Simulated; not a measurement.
# C₄H₉GeN: one molecule under many settings, part 2 of 2

Gaussian basis; the settings change from run to run.

## 7. BCCD(T)/def2-SVP

Set apart from the defaults: charge +1, multiplicity 2, density fitting with def2-universal-jkfit, a point charge of 2.00 e beside it, correlated electrons set to all.

in.yaml reads:

```yaml
crystal:
  periodic: [false, false, false]
  atoms:
    - {symbol: C, position_ang: [-0.966030, -0.424596, 1.592760]}
    - {symbol: Ge, position_ang: [-0.015875, 0.156046, -0.002889]}
    - {symbol: C, position_ang: [1.892726, -0.211362, 0.088049]}
    - {symbol: C, position_ang: [-0.828353, -0.509617, -1.640802]}
    - {symbol: C, position_ang: [-0.191241, 2.094123, -0.061222]}
    - {symbol: N, position_ang: [-0.295066, 3.241259, -0.095624]}
    - {symbol: H, position_ang: [-0.905359, -1.510469, 1.685799]}
    - {symbol: H, position_ang: [-2.016128, -0.136166, 1.535900]}
    - {symbol: H, position_ang: [-0.527044, 0.028118, 2.482406]}
    - {symbol: H, position_ang: [2.399956, 0.193543, -0.788247]}
    - {symbol: H, position_ang: [2.061426, -1.289195, 0.123810]}
    - {symbol: H, position_ang: [2.324620, 0.240445, 0.981618]}
    - {symbol: H, position_ang: [-0.314921, -0.102550, -2.512471]}
    - {symbol: H, position_ang: [-0.761649, -1.598679, -1.671641]}
    - {symbol: H, position_ang: [-1.879063, -0.221701, -1.688144]}
basis:
  gaussian: {orbitals: def2-SVP, fitting: {mean_field: def2-universal-jkfit}, point_charges: [{charge: 2.00, position_ang: [6.582, -0.597, 0.401]}]}
total_charge: 1
magnetization: {spin_polarized: true, initial_magnetization: 1}
hamiltonian: {xc: {name: HF}}
correlation: {method: bccd_t, electrons: all}
```

Launch:

```sh
$ dft run in.yaml --threads 2 --pin off --events-out ev --progress --plain --max-ram 32768MiB --backend cuda --devices 0, --max-vram 18GiB
```

What it wrote:

```text
Functional definition: HF
  name "HF"
  cite "Fock, Z. Phys. 61, 126 (1930) doi:10.1007/BF01340294"
  parent pbe
  exchange = exact_x
  correlation = 0
805 factors; integrals over basis functions are off by at most 2.4e-1 eV
mean field evaluation 1: about -62188.7929 eV, gradient 3.1e1 eV
mean field evaluation 2: about -62192.5891 eV, gradient 1.9e1 eV
mean field evaluation 4: about -62194.2502 eV, gradient 2.0e0 eV
mean field evaluation 8: about -62194.3194 eV, gradient 2.3e-1 eV
mean field evaluation 16: about -62192.5902 eV, gradient 1.9e1 eV
mean field evaluation 32: about -62194.3225 eV, gradient 6.4e-3 eV
mean field evaluation 64: about -62194.3131 eV, gradient 4.8e-1 eV
mean field evaluation 96: about -62194.3030 eV, gradient 2.8e-1 eV
mean field evaluation 128: about -62194.0259 eV, gradient 1.0e-1 eV
mean field evaluation 160: about -62192.0350 eV, gradient 7.1e0 eV
mean field evaluation 192: about -62191.9320 eV, gradient 1.7e0 eV
mean field evaluation 224: about -62194.2348 eV, gradient 1.0e-1 eV
mean field evaluation 256: about -62192.6756 eV, gradient 6.9e0 eV
mean field evaluation 288: about -62193.5357 eV, gradient 4.3e-1 eV
mean field -62194.32274349 eV, -2285.5992039970 hartree, gradient 2.2e-6 eV, S^2 0.869976; 14 other end points of the search recorded, 0 dependent functions left out
determinant -62194.32274349 eV, -2285.5992039970 hartree, with singles and doubles -62222.15382164 eV, -2286.6219772548 hartree
determinant -62194.30571150 eV, -2285.5985780831 hartree, with singles and doubles -62221.68249577 eV, -2286.6046563482 hartree
determinant -62194.23967907 eV, -2285.5961514359 hartree, with singles and doubles -62221.46063121 eV, -2286.5965029761 hartree
determinant -62194.15489634 eV, -2285.5930357281 hartree, with singles and doubles -62222.04748878 eV, -2286.6180695942 hartree
determinant -62194.02774984 eV, -2285.5883631806 hartree, with singles and doubles -62221.47317192 eV, -2286.5969638387 hartree
determinant -62192.72077212 eV, -2285.5403326351 hartree, with singles and doubles -62221.30127674 eV, -2286.5906468073 hartree
determinant -62192.46682545 eV, -2285.5310002673 hartree, with singles and doubles -62221.06806985 eV, -2286.5820766124 hartree
determinant -62194.32274349 eV, -2285.5992039970 hartree, with singles and doubles -62222.15349736 eV, -2286.6219653375 hartree
determinant -62194.30571150 eV, -2285.5985780831 hartree, with singles and doubles -62222.04774467 eV, -2286.6180789977 hartree
determinant -62194.15489634 eV, -2285.5930357281 hartree, with singles and doubles -62222.12436651 eV, -2286.6208947985 hartree
reference -62194.32274349 eV, -2285.5992039970 hartree; 36, 35 occupied and 111, 112 virtual orbitals, 805 factors
second order -26.47928141 eV of doubles, -0.00000000 eV of singles
cycle   1  -27.73885955 eV  change    9.2e-2 eV  update   1.8e-2
cycle   2  -27.75384396 eV  change   -1.5e-2 eV  update   7.4e-3
cycle   3  -27.75434431 eV  change   -5.0e-4 eV  update   4.9e-3
cycle   4  -27.74914972 eV  change    5.2e-3 eV  update   3.1e-3
cycle   5  -27.74847804 eV  change    6.7e-4 eV  update   1.5e-3
cycle   6  -27.75032395 eV  change   -1.8e-3 eV  update   8.6e-4
cycle   7  -27.75003737 eV  change    2.9e-4 eV  update   7.4e-4
cycle   8  -27.74984386 eV  change    1.9e-4 eV  update   6.4e-4
cycle   9  -27.75007975 eV  change   -2.4e-4 eV  update   5.7e-4
cycle  10  -27.74974674 eV  change    3.3e-4 eV  update   4.2e-4
cycle  11  -27.74980765 eV  change   -6.1e-5 eV  update   3.1e-4
cycle  12  -27.74978560 eV  change    2.2e-5 eV  update   2.2e-4
cycle  13  -27.74960294 eV  change    1.8e-4 eV  update   1.7e-4
cycle  14  -27.74979774 eV  change   -1.9e-4 eV  update   1.1e-4
cycle  15  -27.74974137 eV  change    5.6e-5 eV  update   7.7e-5
perturbative correction -1.13827034 eV, -0.0418306634 hartree
Total energy: -62223.21075520 eV, -2286.6608188465 hartree
```

It took 72 s on 1 × H100 (card shared with other runs) with 2 threads, shared host; peak host memory 2.6 GiB.

⟨S²⟩ 0.870. The spin excess of 0.12 shows a contaminated determinant.

## 8. PBEsol/aug-cc-pVDZ

Options: atoms shaken by 0.03 Å.

in.yaml reads:

```yaml
crystal:
  periodic: [false, false, false]
  atoms:
    - {symbol: C, position_ang: [-0.974693, -0.421008, 1.572092]}
    - {symbol: Ge, position_ang: [-0.059268, 0.189499, -0.000614]}
    - {symbol: C, position_ang: [1.949317, -0.262220, 0.069504]}
    - {symbol: C, position_ang: [-0.827078, -0.488746, -1.613572]}
    - {symbol: C, position_ang: [-0.244358, 2.075260, 0.032706]}
    - {symbol: N, position_ang: [-0.265000, 3.240999, -0.066962]}
    - {symbol: H, position_ang: [-0.922318, -1.518006, 1.673330]}
    - {symbol: H, position_ang: [-1.986747, -0.100633, 1.518505]}
    - {symbol: H, position_ang: [-0.447108, 0.012793, 2.447665]}
    - {symbol: H, position_ang: [2.344877, 0.237416, -0.780144]}
    - {symbol: H, position_ang: [2.111077, -1.271579, 0.130118]}
    - {symbol: H, position_ang: [2.381447, 0.281265, 0.974754]}
    - {symbol: H, position_ang: [-0.293283, -0.076454, -2.504547]}
    - {symbol: H, position_ang: [-0.769703, -1.541773, -1.700907]}
    - {symbol: H, position_ang: [-1.915295, -0.205858, -1.735481]}
basis:
  gaussian: {orbitals: aug-cc-pVDZ}
hamiltonian: {xc: {name: PBEsol}}
output: {forces: true}
```

Launch:

```sh
$ dft run in.yaml --threads 2 --pin off --events-out ev --progress --plain --max-ram 32768MiB --backend cpu
```

What it wrote:

```text
Functional definition: PBEsol
  name "PBEsol"
  cite "Perdew et al., Phys. Rev. Lett. 100, 136406 (2008) doi:10.1103/PhysRevLett.100.136406"
  cite "Perdew, Burke & Ernzerhof, Phys. Rev. Lett. 77, 3865 (1996) doi:10.1103/PhysRevLett.77.3865"
  parent pbesol
  exchange = pbesol_x
  correlation = pbesol_c
2177 factors; their error is unknown
mean field evaluation 1: about -62194.2474 eV, gradient 1.1e2 eV
mean field evaluation 2: about -62162.0287 eV, gradient 1.4e2 eV
mean field evaluation 4: about -62219.8672 eV, gradient 2.2e1 eV
mean field evaluation 8: about -62220.9406 eV, gradient 1.2e-1 eV
mean field evaluation 16: about -62220.8782 eV, gradient 2.2e-3 eV
mean field -62220.87822993 eV, -2286.5751001240 hartree, gradient 6.1e-5 eV, S^2 0.000000; 0 other end points of the search recorded, 0 dependent functions left out
the calculation of the forces begins
reference -62220.87834919 eV, -2286.5751045067 hartree; 36, 36 occupied and 196, 196 virtual orbitals, 2177 factors
Total energy: -62220.87834919 eV, -2286.5751045067 hartree
Atom 0 at    -0.974693    -0.421008     1.572092 Å, force     1.502913    -0.466752     0.474204 eV/Å
Atom 1 at    -0.059268     0.189499    -0.000614 Å, force     1.629910    -1.263309     0.396796 eV/Å
Atom 2 at     1.949317    -0.262220     0.069504 Å, force    -2.147409     4.028254     1.902513 eV/Å
Atom 3 at    -0.827078    -0.488746    -1.613572 Å, force    -0.949432     1.908210    -1.153796 eV/Å
Atom 4 at    -0.244358     2.075260     0.032706 Å, force     0.190802     0.242144    -0.273041 eV/Å
Atom 5 at    -0.265000     3.240999    -0.066962 Å, force    -0.097517     0.613169     0.068814 eV/Å
Atom 6 at    -0.922318    -1.518006     1.673330 Å, force    -0.062186    -0.142131    -0.079347 eV/Å
Atom 7 at    -1.986747    -0.100633     1.518505 Å, force    -1.513159     0.438873     0.179018 eV/Å
Atom 8 at    -0.447108     0.012793     2.447665 Å, force    -0.282510     0.030576     0.019232 eV/Å
Atom 9 at     2.344877     0.237416    -0.780144 Å, force     0.848672     0.347820    -1.409630 eV/Å
Atom 10 at     2.111077    -1.271579     0.130118 Å, force     0.549011    -3.201796     0.005350 eV/Å
Atom 11 at     2.381447     0.281265     0.974754 Å, force    -0.375869    -0.605506    -0.655422 eV/Å
Atom 12 at    -0.293283    -0.076454    -2.504547 Å, force    -0.124371    -0.002363     0.234723 eV/Å
Atom 13 at    -0.769703    -1.541773    -1.700907 Å, force     0.178471    -1.841921     0.111662 eV/Å
Atom 14 at    -1.915295    -0.205858    -1.735481 Å, force     0.652673    -0.085271     0.178923 eV/Å
Dipole moment:     0.027229    -0.897682    -0.009430 e Å
```

It took 11 s on 2 threads, shared host; peak memory 0.43 GiB.

Largest force 4.945 eV/Å, dipole 4.31 D.

## 9. PBE/ANO-RCC-VTZP

Set apart from the defaults: unrestricted orbitals, D4 dispersion.

in.yaml reads:

```yaml
crystal:
  periodic: [false, false, false]
  atoms:
    - {symbol: C, position_ang: [-0.966030, -0.424596, 1.592760]}
    - {symbol: Ge, position_ang: [-0.015875, 0.156046, -0.002889]}
    - {symbol: C, position_ang: [1.892726, -0.211362, 0.088049]}
    - {symbol: C, position_ang: [-0.828353, -0.509617, -1.640802]}
    - {symbol: C, position_ang: [-0.191241, 2.094123, -0.061222]}
    - {symbol: N, position_ang: [-0.295066, 3.241259, -0.095624]}
    - {symbol: H, position_ang: [-0.905359, -1.510469, 1.685799]}
    - {symbol: H, position_ang: [-2.016128, -0.136166, 1.535900]}
    - {symbol: H, position_ang: [-0.527044, 0.028118, 2.482406]}
    - {symbol: H, position_ang: [2.399956, 0.193543, -0.788247]}
    - {symbol: H, position_ang: [2.061426, -1.289195, 0.123810]}
    - {symbol: H, position_ang: [2.324620, 0.240445, 0.981618]}
    - {symbol: H, position_ang: [-0.314921, -0.102550, -2.512471]}
    - {symbol: H, position_ang: [-0.761649, -1.598679, -1.671641]}
    - {symbol: H, position_ang: [-1.879063, -0.221701, -1.688144]}
basis:
  gaussian: {orbitals: ANO-RCC-VTZP}
magnetization: {spin_polarized: true, initial_magnetization: 0}
hamiltonian: {xc: {name: PBE}, dispersion: d4}
```

The command is unchanged.

What it wrote:

```text
Functional definition: PBE
  name "PBE"
  cite "Perdew, Burke & Ernzerhof, Phys. Rev. Lett. 77, 3865 (1996) doi:10.1103/PhysRevLett.77.3865"
  parent pbe
  parameter kappa = 0.804
  parameter beta = 0.06672455060314922
  exchange = pbe_x(kappa = kappa, mu = beta*pi^2/3)
  correlation = pbe_c(beta = beta)
2047 factors; their error is unknown
mean field evaluation 1: about -62860.4870 eV, gradient 7.9e1 eV
mean field evaluation 2: about -62821.5324 eV, gradient 1.2e2 eV
mean field evaluation 4: about -62885.8619 eV, gradient 1.4e1 eV
mean field evaluation 8: about -62886.6292 eV, gradient 3.4e-1 eV
mean field evaluation 16: about -62886.5734 eV, gradient 2.5e-4 eV
mean field -62886.57339344 eV, -2311.0389461584 hartree, gradient 2.1e-5 eV, S^2 0.000000; 0 other end points of the search recorded, 0 dependent functions left out
reference -62886.57346558 eV, -2311.0389488094 hartree; 36, 36 occupied and 283, 283 virtual orbitals, 2047 factors
Total energy: -62886.89859108 eV, -2311.0508969512 hartree
Relativity: scalar
```

Run time: 28 s. Hardware: 2 threads, shared host; peak memory 0.91 GiB.

⟨S²⟩ 0.000.

## 10. RPA/def2-TZVPP

Options: finite nuclei.

Changes to in.yaml since step 9:

```diff
@@ -19,4 +19,4 @@
 basis:
-  gaussian: {orbitals: ANO-RCC-VTZP}
-magnetization: {spin_polarized: true, initial_magnetization: 0}
-hamiltonian: {xc: {name: PBE}, dispersion: d4}
+  gaussian: {orbitals: def2-TZVPP, nuclear_model: gaussian}
+hamiltonian: {xc: {name: PBE}}
+correlation: {method: rpa}
```

Launched as before.

What it wrote:

```text
Functional definition: PBE
  name "PBE"
  cite "Perdew, Burke & Ernzerhof, Phys. Rev. Lett. 77, 3865 (1996) doi:10.1103/PhysRevLett.77.3865"
  parent pbe
  parameter kappa = 0.804
  parameter beta = 0.06672455060314922
  exchange = pbe_x(kappa = kappa, mu = beta*pi^2/3)
  correlation = pbe_c(beta = beta)
1946 factors; integrals over basis functions are off by at most 1.2e-3 eV
mean field evaluation 1: about -62262.5485 eV, gradient 1.1e2 eV
mean field evaluation 2: about -62262.5399 eV, gradient 1.1e2 eV
mean field evaluation 4: about -62281.4150 eV, gradient 6.1e1 eV
mean field evaluation 8: about -62289.1582 eV, gradient 7.7e-1 eV
mean field evaluation 16: about -62289.1592 eV, gradient 2.5e-4 eV
mean field -62289.15924024 eV, -2289.0843809702 hartree, gradient 2.3e-6 eV, S^2 0.000000; 0 other end points of the search recorded, 0 dependent functions left out
14 core orbitals not correlated: weight in the atoms' cores, before any rotation towards them, 1.000 or more for the frozen orbitals, at most 0.000 for the correlated occupied ones
reference -62220.47484110 eV, -2286.5602758579 hartree; 22, 22 occupied and 293, 293 virtual orbitals, 1946 factors
Total energy: -62270.00586984 eV, -2288.3805075907 hartree
```

Wall time 21 s (2 threads, shared host); peak memory 1.1 GiB.

## 11. All runs side by side

```tsv
level	charge	multiplicity	geometry	functions	energy (eV)	time
B97/x2c-TZVPPall	0	1	shaken	329	-62896.111	28 s
r2SCAN50/def2-mTZVP	0	1	relaxed	158	-62299.167	10 s
wB97X/def2-TZVPD	0	1	shaken	320	-62302.343	2 min
CCSD(T)/6-31G	0	1	relaxed	92	-62229.075	12 s
MP2/def2-TZVPD	0	1	relaxed	320	-62252.829	68 s
BCCD(T)/def2-SVP	1	2	relaxed, point charge	147	-62223.211	72 s
PBEsol/aug-cc-pVDZ	0	1	shaken	232	-62220.878	11 s
PBE/ANO-RCC-VTZP	0	1	relaxed	319	-62886.899	28 s
RPA/def2-TZVPP	0	1	relaxed	329	-62270.006	21 s
```

## 12. Outcome

What follows sums up all 2 parts.

| quantity | value |
| --- | --- |
| runs | 9 |
| quickest | r2SCAN50/def2-mTZVP, 10 s |
| slowest | wB97X/def2-TZVPD, 2 min |
| spread of total energies, same state and geometry | 657.8 eV |
| dipole, same state and geometry | 4.59 to 4.80 D |

What this shows: wB97X/def2-TZVPD took 12 times as long as r2SCAN50/def2-mTZVP. The jobs differ in tasks and options as well as level. The totals spread over 658 eV; they can't be compared across methods or bases. Some of these runs are scalar-relativistic and others not, which shifts the totals of all-electron atoms past neon by eV; core potentials, where a basis has them, take the core out of the total altogether. At the PBE0-D4/def2-TZVP geometry and in the same state, runs without warnings or point charges leave forces up to 2.59 eV/Å (MP2/def2-TZVPD), against 4.9 eV/Å where the atoms were moved.

Hardware for the timed runs behind this: 2 threads (processor not recorded), plus one NVIDIA H100 GPU for one of the runs. Some GPUs were shared, and the program was a development build.
